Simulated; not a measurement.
The system is MnHg.

```
Hg Mn
1.0
     3.31500    0.00000    0.00000
     0.00000    3.31500    0.00000
     0.00000    0.00000    3.31500
Hg Mn
1 1
Direct
  0.00000 0.00000 0.00000
  0.50000 0.50000 0.50000
```

Base run:

```yaml
Program: an electronic-structure code
Functional: PBE
Potentials_or_basis: built-in PAW
Cutoff: "420 eV (not typed: the program's choice for these potentials)"
k_mesh: 7 × 7 × 7
Occupations: fermi-dirac, width 0.05 eV
Spin: collinear spin, ferromagnetic start
Starting_moments: "[0.0, 8.0] μB"
Fixed_moment: 8 μB
```

Its results: pressure 53.4 GPa; site moments Hg +0.97; Mn +5.37 μB.

The run is repeated on the same cell with these changes: fixed moment from 8 μB to 5 μB; moments at the start from [0.0, 8.0] to [0.0, 5.0]. What comes out?

Pressure 9.8 GPa; site moments Hg +0.18; Mn +4.42 μB.

Caveats: the total moment is fixed, so each spin has its own Fermi level; the thresholds are loose for stress; the pressure on the cell as given is tens of GPa (some runs).

Timing: of two timed runs behind this (PBE single point; inputs of 2 atoms), the shorter needed 0.67 s of wall time and the longer 0.7 s, on 2 threads of Intel Xeon Platinum 8488C (Sapphire Rapids). The hosts were shared, and the program was a development build.
